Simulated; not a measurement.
A run of the program is set up as follows.

Contents of input.yaml:

```yaml
crystal:
  lattice:
    - [4.671681, 0.0, 0.0]
    - [0.0, 4.671681, 0.0]
    - [0.0, 0.0, 4.671681]
  atoms:
    - { symbol: In, position: [0.5, 0.5, 0.0] }
    - { symbol: In, position: [0.5, 0.0, 0.5] }
    - { symbol: In, position: [0.0, 0.5, 0.5] }
    - { symbol: As, position: [0.0, 0.0, 0.0] }
hamiltonian:
  xc: pbesol
  pseudopotentials: { kind: paw }
kpoints:
  mp_grid: { grid: [6, 6, 6] }
scf:
  occupations: { method: fermi_dirac, width: 0.05 }
output:
  forces: true
  stress: true
  eigenvalues: true
relax:
  f_tol: 0.01
  max_steps: 40
  cell: { stress_tol: 0.05, p_target: 10.0 }
```

Potentials or basis: built-in PAW.

Run with:

```sh
$ dft run input.yaml --threads 2 --pin off --max-ram 5632MiB --backend cpu --events-out ev --progress --plain --runs-dir out
```

Predict the relaxed volume.

20.91 Å³/atom.

Predict the band gap on the k mesh.

none (metal or under the smearing width).

Predict the relaxed cell.

a = 4.373 Å, b = 4.373 Å, c = 4.373 Å, α = 90.00°, β = 90.00°, γ = 90.00°.

Predict the space group after relaxing (to 0.05 Å).

Pm-3m (No. 221).

Final structure:
```yaml
crystal:
  lattice:
    - [4.37332, 0.00000, 0.00000]
    - [0.00000, 4.37332, 0.00000]
    - [0.00000, 0.00000, 4.37332]
  atoms:
    - { symbol: In, position: [0.50000, 0.50000, 0.00000] }
    - { symbol: In, position: [0.50000, 0.00000, 0.50000] }
    - { symbol: In, position: [0.00000, 0.50000, 0.50000] }
    - { symbol: As, position: [0.00000, 0.00000, 0.00000] }
```

Caveat: the volume moved by over 15 %; the PAW data sets come from PBE, with cores solved anew for the run's functional, which leaves a small shift of forces and pressure.

The PBEsol cell relaxation behind this (4 atoms in its input) took 7.5 s of wall time on 2 threads of Intel Xeon 6975P-C (Granite Rapids), with a peak memory of 0.43 GiB. The host was shared, so the time is rough. The program was a development build.
